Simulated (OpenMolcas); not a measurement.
# Rh³⁺ among point charges: CASSCF and CASPT2 levels and susceptibility, part 2 of 2

Aim: the splitting of the states of Rh³⁺ in the field of 8 point charges, its lowest levels with spin-orbit coupling and its magnetic susceptibility.

OpenMolcas 26.06; ANO-RCC-VDZP, DKH2, active space 6 electrons in 5 orbitals (4d), orbitals: per spin and parity. Surroundings: 8 point charges of -1.2 e arranged as a cube (Oh), 2.02 Å from the ion. The steps go on from the part before.

### Step 7. CASPT2: IPEA 0.25, imaginary shift 0.1 (closed shells correlated: 4s 4p)

File a.inp:

```
>>> COPY JOB001 $Project.JobIph
&CASPT2
Multistate=5 1 2 3 4 5
NoMult
Frozen=8 6
IPEA=0.25
Imaginary=0.1
MaxIter=60
WThr=0.0 0.3 0.05
PrWF=0.5
NoMix
>>> COPY JOB002 $Project.JobIph
&CASPT2
Multistate=45 1 2 3 4 5 6 7 8 9 10 11 12 13 14 15 16 17 18 19 20 21 22
23 24 25 26 27 28 29 30 31 32 33 34 35 36 37 38 39 40 41 42 43 44 45
NoMult
Frozen=8 6
IPEA=0.25
Imaginary=0.1
MaxIter=60
WThr=0.0 0.3 0.05
PrWF=0.5
NoMix
>>> COPY JOB003 $Project.JobIph
&CASPT2
Multistate=50 1 2 3 4 5 6 7 8 9 10 11 12 13 14 15 16 17 18 19 20 21 22
23 24 25 26 27 28 29 30 31 32 33 34 35 36 37 38 39 40 41 42 43 44 45 46
47 48 49 50
NoMult
Frozen=8 6
IPEA=0.25
Imaginary=0.1
MaxIter=60
WThr=0.0 0.3 0.05
PrWF=0.5
NoMix
```

Started as:

```bash
$ OMP_NUM_THREADS=1 MOLCAS_MEM=1689 MOLCAS_PROJECT=a pymolcas a.inp > a.log
```

The log of the run:

```text
Orbital specifications:
      -----------------------

      Symmetry species                           1   2
                                                ag  au
      Frozen orbitals                            8   6
      Inactive orbitals                          1   3
      Active orbitals                            5   0
      Secondary orbitals                         7  13
      Deleted orbitals                           0   0
      Number of basis functions                 21  22
Type of calculation                        SS-CASPT2
      Fock operator                              state-specific
      IPEA shift                                 0.25
      Real shift                                 0.00
      Imaginary shift                            0.10
      The input orbitals will be transformed to quasi-canonical
Reference energy:       -4786.0906717265
      E2 (Non-variational):      -0.2787616556
      Shift correction:          -0.0001375023
      E2 (Variational):          -0.2788991579
      Total energy:           -4786.3695708844
      Residual norm:              0.0000005092
      Reference weight:           0.94471
      Contributions to the CASPT2 correlation energy
      Active & Virtual Only:         -0.0894381737
      One Inactive Excited:          -0.1296321665
      Two Inactive Excited:          -0.0596913155
Reference energy:       -4786.0906717265
      E2 (Non-variational):      -0.2787985255
      Shift correction:          -0.0001416474
      E2 (Variational):          -0.2789401729
      Total energy:           -4786.3696118994
      Residual norm:              0.0000001067
      Reference weight:           0.94460
      Contributions to the CASPT2 correlation energy
      Active & Virtual Only:         -0.0894769108
      One Inactive Excited:          -0.1296304521
      Two Inactive Excited:          -0.0596911626
::    CASPT2 Root  1     Total energy:  -4786.36957088
::    CASPT2 Root  2     Total energy:  -4786.36961190
::    CASPT2 Root  3     Total energy:  -4786.34393763
::    CASPT2 Root  4     Total energy:  -4786.34393875
::    CASPT2 Root  5     Total energy:  -4786.34393875
Orbital specifications:
      -----------------------

      Symmetry species                           1   2
                                                ag  au
      Frozen orbitals                            8   6
      Inactive orbitals                          1   3
      Active orbitals                            5   0
      Secondary orbitals                         7  13
      Deleted orbitals                           0   0
      Number of basis functions                 21  22
Type of calculation                        SS-CASPT2
      Fock operator                              state-specific
      IPEA shift                                 0.25
      Real shift                                 0.00
      Imaginary shift                            0.10
      The input orbitals will be transformed to quasi-canonical
Reference energy:       -4786.0144023823
      E2 (Non-variational):      -0.2822232571
      Shift correction:          -0.0001342049
      E2 (Variational):          -0.2823574621
      Total energy:           -4786.2967598444
      Residual norm:              0.0000009945
      Reference weight:           0.94476
      Contributions to the CASPT2 correlation energy
      Active & Virtual Only:         -0.0887319802
      One Inactive Excited:          -0.1341917973
      Two Inactive Excited:          -0.0592994797
Reference energy:       -4786.0144023823
      E2 (Non-variational):      -0.2822385032
      Shift correction:          -0.0001343339
      E2 (Variational):          -0.2823728371
      Total energy:           -4786.2967752194
      Residual norm:              0.0000000610
      Reference weight:           0.94475
      Contributions to the CASPT2 correlation energy
      Active & Virtual Only:         -0.0887394607
      One Inactive Excited:          -0.1341971200
      Two Inactive Excited:          -0.0593019225
::    CASPT2 Root  1     Total energy:  -4786.29675984
::    CASPT2 Root  2     Total energy:  -4786.29677522
::    CASPT2 Root  3     Total energy:  -4786.29697453
::    CASPT2 Root  4     Total energy:  -4786.28488407
::    CASPT2 Root  5     Total energy:  -4786.28476498
::    CASPT2 Root  6     Total energy:  -4786.28290128
::    CASPT2 Root  7     Total energy:  -4786.28234244
::    CASPT2 Root  8     Total energy:  -4786.28238725
::    CASPT2 Root  9     Total energy:  -4786.27913111
::    CASPT2 Root 10     Total energy:  -4786.27882531
::    CASPT2 Root 11     Total energy:  -4786.27880295
::    CASPT2 Root 12     Total energy:  -4786.27585756
::    CASPT2 Root 13     Total energy:  -4786.26925891
::    CASPT2 Root 14     Total energy:  -4786.26122450
::    CASPT2 Root 15     Total energy:  -4786.26100202
::    CASPT2 Root 16     Total energy:  -4786.26115340
::    CASPT2 Root 17     Total energy:  -4786.25833821
::    CASPT2 Root 18     Total energy:  -4786.25825311
::    CASPT2 Root 19     Total energy:  -4786.25820915
::    CASPT2 Root 20     Total energy:  -4786.25998014
::    CASPT2 Root 21     Total energy:  -4786.25967701
::    CASPT2 Root 22     Total energy:  -4786.25498100
::    CASPT2 Root 23     Total energy:  -4786.25525052
::    CASPT2 Root 24     Total energy:  -4786.25521873
::    CASPT2 Root 25     Total energy:  -4786.24100449
::    CASPT2 Root 26     Total energy:  -4786.24098943
::    CASPT2 Root 27     Total energy:  -4786.24098548
::    CASPT2 Root 28     Total energy:  -4786.24040485
::    CASPT2 Root 29     Total energy:  -4786.23993979
::    CASPT2 Root 30     Total energy:  -4786.24003556
Orbital specifications:
      -----------------------

      Symmetry species                           1   2
                                                ag  au
      Frozen orbitals                            8   6
      Inactive orbitals                          1   3
      Active orbitals                            5   0
      Secondary orbitals                         7  13
      Deleted orbitals                           0   0
      Number of basis functions                 21  22
Type of calculation                        SS-CASPT2
      Fock operator                              state-specific
      IPEA shift                                 0.25
      Real shift                                 0.00
      Imaginary shift                            0.10
      The input orbitals will be transformed to quasi-canonical
Reference energy:       -4785.9695627076
      E2 (Non-variational):      -0.2846724019
      Shift correction:          -0.0001458431
      E2 (Variational):          -0.2848182450
      Total energy:           -4786.2543809526
      Residual norm:              0.0000001318
      Reference weight:           0.94370
      Contributions to the CASPT2 correlation energy
      Active & Virtual Only:         -0.0889969895
      One Inactive Excited:          -0.1366191244
      Two Inactive Excited:          -0.0590562880
Reference energy:       -4785.9695627076
      E2 (Non-variational):      -0.2848837804
      Shift correction:          -0.0001473729
      E2 (Variational):          -0.2850311534
      Total energy:           -4786.2545938610
      Residual norm:              0.0000001510
      Reference weight:           0.94347
      Contributions to the CASPT2 correlation energy
      Active & Virtual Only:         -0.0891341894
      One Inactive Excited:          -0.1366777714
      Two Inactive Excited:          -0.0590718197
::    CASPT2 Root  1     Total energy:  -4786.25438095
::    CASPT2 Root  2     Total energy:  -4786.25459386
::    CASPT2 Root  3     Total energy:  -4786.25439726
::    CASPT2 Root  4     Total energy:  -4786.25357196
::    CASPT2 Root  5     Total energy:  -4786.25337734
::    CASPT2 Root  6     Total energy:  -4786.24213702
::    CASPT2 Root  7     Total energy:  -4786.24329524
::    CASPT2 Root  8     Total energy:  -4786.24178779
::    CASPT2 Root  9     Total energy:  -4786.24153862
::    CASPT2 Root 10     Total energy:  -4786.24151028
::    CASPT2 Root 11     Total energy:  -4786.23681182
::    CASPT2 Root 12     Total energy:  -4786.23683035
::    CASPT2 Root 13     Total energy:  -4786.23689501
::    CASPT2 Root 14     Total energy:  -4786.22079924
::    CASPT2 Root 15     Total energy:  -4786.22043735
::    CASPT2 Root 16     Total energy:  -4786.22044631
::    CASPT2 Root 17     Total energy:  -4786.22457707
::    CASPT2 Root 18     Total energy:  -4786.22426690
::    CASPT2 Root 19     Total energy:  -4786.21298457
::    CASPT2 Root 20     Total energy:  -4786.22047301
::    CASPT2 Root 21     Total energy:  -4786.22010501
::    CASPT2 Root 22     Total energy:  -4786.20067369
::    CASPT2 Root 23     Total energy:  -4786.19979541
::    CASPT2 Root 24     Total energy:  -4786.20071998
::    CASPT2 Root 25     Total energy:  -4786.19885404
::    CASPT2 Root 26     Total energy:  -4786.19892709
::    CASPT2 Root 27     Total energy:  -4786.19884576
::    CASPT2 Root 28     Total energy:  -4786.18042990
::    CASPT2 Root 29     Total energy:  -4786.18433362
::    CASPT2 Root 30     Total energy:  -4786.18434280
```

Time for this run: 5.2 s (1 thread of Intel Xeon Platinum 8488C (Sapphire Rapids), shared host).

SS-CASPT2: lowest energy less the reference's lowest, -0.2789 hartree; reference weights 0.933 to 0.945.

Spin-free states, with their symmetry labels:

| state | degeneracy | E (cm-1) | free-ion L (%) |
| --- | --- | --- | --- |
| 5E | 2 | 0 | D (100) |
| 5T2 | 3 | 5630 | D (100) |
| 3T1 | 3 | 15968 | H (63) |
| 3E | 2 | 18604 | H (94) |
| 3T1 | 3 | 19105 | H (42) |
| 3T2 | 3 | 19900 | H (59) |
| 3A2 | 1 | 20572 | F (100) |
| 3A1 | 1 | 22020 | G (100) |
| 3T1 | 3 | 23805 | H (71) |
| 3E | 2 | 24090 | G (83) |
| 3T2 | 3 | 24433 | F (49) |
| 3T1 | 3 | 25117 | G (68) |
| 1T2 | 3 | 25269 | I (57) |
| 1E | 2 | 25485 | I (86) |
| 1A1 | 1 | 27719 | G (43) |
| 1A2 | 1 | 27973 | I (99) |
| 1T2 | 3 | 28088 | I (53) |
| 3T2 | 3 | 28224 | G (82) |
| 3T1 | 3 | 28414 | F (43) |
| 1T1 | 3 | 29134 | I (55) |
| 3E | 2 | 29947 | D (87) |
| 3T2 | 3 | 30985 | D (94) |
| 1E | 2 | 31861 | G (86) |
| 1T2 | 3 | 32708 | I (86) |

With spin-orbit coupling:

```json
{"E (cm-1)": "0", "Degeneracy": "1", "Label": "A1", "2S+1": "5"}
{"E (cm-1)": "110", "Degeneracy": "3", "Label": "T1", "2S+1": "5"}
{"E (cm-1)": "210", "Degeneracy": "2", "Label": "E", "2S+1": "5"}
{"E (cm-1)": "430", "Degeneracy": "3", "Label": "T2", "2S+1": "5"}
{"E (cm-1)": "690", "Degeneracy": "1", "Label": "A2", "2S+1": "5"}
{"E (cm-1)": "5060", "Degeneracy": "3", "Label": "T2", "2S+1": "5"}
{"E (cm-1)": "5940", "Degeneracy": "3", "Label": "T1", "2S+1": "5"}
{"E (cm-1)": "5990", "Degeneracy": "2", "Label": "E", "2S+1": "5"}
{"E (cm-1)": "6930", "Degeneracy": "3", "Label": "T2", "2S+1": "5"}
{"E (cm-1)": "7060", "Degeneracy": "3", "Label": "T1", "2S+1": "5"}
{"E (cm-1)": "7170", "Degeneracy": "1", "Label": "A1", "2S+1": "5"}
{"E (cm-1)": "15710", "Degeneracy": "3", "Label": "T2", "2S+1": "3"}
{"E (cm-1)": "15960", "Degeneracy": "2", "Label": "E", "2S+1": "3"}
{"E (cm-1)": "16440", "Degeneracy": "1", "Label": "A1", "2S+1": "3"}
{"E (cm-1)": "16520", "Degeneracy": "3", "Label": "T1", "2S+1": "3"}
{"E (cm-1)": "18460", "Degeneracy": "3", "Label": "T2", "2S+1": "3"}
{"E (cm-1)": "18760", "Degeneracy": "2", "Label": "E", "2S+1": "3"}
{"E (cm-1)": "18830", "Degeneracy": "3", "Label": "T2", "2S+1": "3"}
{"E (cm-1)": "18970", "Degeneracy": "3", "Label": "T1", "2S+1": "3"}
{"E (cm-1)": "19780", "Degeneracy": "2", "Label": "E", "2S+1": "3"}
{"E (cm-1)": "19810", "Degeneracy": "1", "Label": "A2", "2S+1": "3"}
{"E (cm-1)": "20050", "Degeneracy": "3", "Label": "T2", "2S+1": "3"}
{"E (cm-1)": "20740", "Degeneracy": "3", "Label": "T1", "2S+1": "3"}
{"E (cm-1)": "21130", "Degeneracy": "3", "Label": "T2", "2S+1": "3"}
```

Powder χT (cm³ K/mol): 0.11 at 2 K, 0.27 at 5 K, 0.53 at 10 K, 1.06 at 20 K, 2.43 at 50 K, 3.36 at 100 K, 3.65 at 150 K, 3.77 at 200 K, 3.84 at 250 K, 3.87 at 300 K.

### Step 8. The methods side by side

A. CASSCF
B. SS-CASPT2, IPEA 0.25, imaginary shift 0.1 (closed shells correlated: 4s 4p)

| method | ground state | first state of that spin (cm-1) | first gap with spin-orbit (cm-1) | χT at 300 K |
| --- | --- | --- | --- | --- |
| A | 5E | 5T2 5259 | 113.9 | 3.94 |
| B | 5E | 5T2 5630 | 112.7 | 3.87 |

### Step 9. Results

This closing draws on all 2 parts.

```
                                            quantity                                                                        value
                                              method  SS-CASPT2, IPEA 0.25, imaginary shift 0.1 (closed shells correlated: 4s 4p)
                              spin-free ground state                                               5E, 2-fold in its orbital part
first state of the same spin within the active space                                                             5T2 at 5630 cm⁻¹
                                        lowest level                                                                    1-fold A1
                                          next level                                                                   112.7 cm⁻¹
                                         χT at 300 K                                                               3.87 cm³ K/mol
                           effective moment at 300 K                                                                      5.57 μB
```

Cost by method:

| method | time of its own steps | time with the reference |
| --- | --- | --- |
| A. CASSCF | 24 s | 24 s |
| B. SS-CASPT2, IPEA 0.25, imaginary shift 0.1, +4s 4p | 5.2 s | 29 s |

Times are of one thread on a shared host.

The spin-free ground state (5E) comes to 100 % from free-ion D terms and keeps the highest spin of the shell. χT at 300 K is 3.87, against 3.01 cm³ K/mol for the spin alone, so orbital moment adds to it. An active space of the d shell alone favours high spin; real ions in strong fields can be low spin. CASPT2 does not keep the components of a term degenerate, and the means are used. An orbital doublet at a regular site is open to a Jahn-Teller distortion, which this geometry leaves out. The field of point charges can differ much from that of real complexes. With metal d orbitals alone active, the gaps between spin states are rough; where two lie within a few thousand cm-1, their order is open. Point charges carry no covalency, so the field is a model and not that of real ligands.
